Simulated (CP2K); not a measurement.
**AsH3 (arsine): r2SCAN/TZV2P-MOLOPT-SCAN-GTH (core potential)**

We compute the energy of AsH3 (arsine). 

The results are computed with CP2K 2026.2.

1 further run of the same task is left out (set aside as unsound or not needed).

**What was measured.**

NIST CCCBDB quotes, for the gas: dipole moment 0.2 D.

The runs below are set against these values where they give the same quantity.

## 1. The system as given

AsH3: 4 atoms, total charge 0, spin state singlet. SMILES: `[AsH3]`. The shape is that of a PBE0-D4/def2-TZVP optimisation.

Bond lengths: As1–H2 1.522 Å, As1–H3 1.522 Å, As1–H4 1.522 Å. Angles: H2–As1–H3 92.0°, H2–As1–H4 92.0°, H3–As1–H4 92.0°.

## 2. A single-point energy at r2SCAN/TZV2P-MOLOPT-SCAN-GTH (core potential)

Input file molecule.inp:

```
&GLOBAL
 PROJECT_NAME molecule
 RUN_TYPE ENERGY
 PRINT_LEVEL MEDIUM
&END GLOBAL

&FORCE_EVAL
 METHOD Quickstep
 &DFT
  BASIS_SET_FILE_NAME BASIS_MOLOPT_UZH
  POTENTIAL_FILE_NAME POTENTIAL_UZH
  # Quickstep
  &QS
   METHOD GPW
   EPS_DEFAULT 1.0E-10
  &END QS
  &MGRID
   CUTOFF 550
   REL_CUTOFF 50
   NGRIDS 4
  &END MGRID
  &POISSON
   PERIODIC NONE
   POISSON_SOLVER MULTIPOLE
  &END POISSON
  # self-consistent field
  &SCF
   SCF_GUESS ATOMIC
   EPS_SCF 1.0E-06
   MAX_SCF 150
   ADDED_MOS 3
   &DIAGONALIZATION
    ALGORITHM STANDARD
   &END DIAGONALIZATION
   &MIXING
    METHOD BROYDEN_MIXING
    ALPHA 0.3
    NBUFFER 4
   &END MIXING
  &END SCF
  # functional
  &XC
   &XC_FUNCTIONAL
    &MGGA_X_R2SCAN
    &END MGGA_X_R2SCAN
    &MGGA_C_R2SCAN
    &END MGGA_C_R2SCAN
   &END XC_FUNCTIONAL
  &END XC
  # extra output
  &PRINT
   &MOMENTS
    PERIODIC F
    REFERENCE COM
    MAX_MOMENT 1
   &END MOMENTS
   &MO ON
    ENERGIES T
    OCCUPATION_NUMBERS T
    NDIGITS 6
    &EACH
     QS_SCF 0
    &END EACH
    ADD_LAST NUMERIC
   &END MO
   &HIRSHFELD OFF
   &END HIRSHFELD
  &END PRINT
 &END DFT
 # structure
 &SUBSYS
  &CELL
   ABC 9 8.3 8.8
   PERIODIC NONE
  &END CELL
  &COORD
   UNIT bohr
   As    -0.4078029     0.9214305    -0.6538452
   H      0.6612152     1.1910944     2.0019759
   H     -2.0182275    -1.3332018     0.1154623
   H      1.7648152    -0.7795120    -1.4635929
  &END COORD
  &TOPOLOGY
   &CENTER_COORDINATES
   &END CENTER_COORDINATES
  &END TOPOLOGY
  &KIND As
   BASIS_SET TZV2P-MOLOPT-SCAN-GTH-q5
   POTENTIAL GTH-SCAN-q5
  &END KIND
  &KIND H
   BASIS_SET TZV2P-MOLOPT-SCAN-GTH-q1
   POTENTIAL GTH-SCAN-q1
  &END KIND
 &END SUBSYS
&END FORCE_EVAL
```

Command:

```bash
OMP_NUM_THREADS=1 cp2k.psmp molecule.inp > molecule.out
```

Log:

```text
CP2K| version string:                                       CP2K version 2026.2
[...]
 GLOBAL| Method name                                                        CP2K
[...]
 GLOBAL| Run type                                                         ENERGY
[...]
 DFT| Spin restricted Kohn-Sham (RKS) calculation                            RKS
 DFT| Multiplicity                                                             1
[...]
 DFT| Charge                                                                   0
[...]
 FUNCTIONAL| MGGA_X_R2SCAN:
[...]
 FUNCTIONAL| MGGA_C_R2SCAN:
[...]
 QS| Method:                                                                 GPW
[...]
 QS| Density cutoff [a.u.]:                                                275.0
[...]
 QS| Relative density cutoff [a.u.]:                                        25.0
[...]
                             - Atoms:                                          4
[...]
                             - Spherical basis functions:                     71
[...]
 Number of electrons:                                                          8
[...]
     1 NoMix/Diag. 0.30E+00    1.5     0.87941040        -7.8435539704 -7.84E+00
[...]
    24 Broy./Diag. 0.30E+00    1.8     0.00000094        -8.0952147128  2.53E-07
  *** SCF run converged in    24 steps ***
[...]
  Overlap energy of the core charge distribution:               0.00000043364490
  Self energy of the core charge distribution:                -18.39321787701654
  Core Hamiltonian energy:                                      4.52703712124248
  Hartree energy:                                               8.36758839262641
  Exchange-correlation energy:                                 -2.59662278334338
  Total energy:                                                -8.09521471284613
[...]
                     Mulliken Population Analysis
 #  Atom  Element  Kind  Atomic population                           Net charge
       1     As       1          5.039219                             -0.039219
       2     H        2          0.987049                              0.012951
       3     H        2          0.986741                              0.013259
       4     H        2          0.986992                              0.013008
 # Total charge                              8.000000                 -0.000000
[...]
  Dipole moment [Debye]
    X=  0.9648561E-01 Y= -0.2310765E+00 Z=  0.1598903E+00  Total=      0.2971039
 ENERGY| Total FORCE_EVAL ( QS ) energy [hartree]             -8.095214712846133
[...]
```

Wall time 43 s (1 thread of Arm Neoverse V2, shared host); peak memory 1.2 GiB.

## 3. What came out

At r2SCAN/TZV2P-MOLOPT-SCAN-GTH (core potential):

```
     quantity        value
 total energy  -8.09521 Eh
dipole moment       0.30 D
  HOMO energy     -6.99 eV
  LUMO energy      0.19 eV
HOMO–LUMO gap      7.18 eV
```

**Reading.** The measured dipole moment is 0.20 D (NIST CCCBDB); the computed value is 0.10 D (49 %) too high.
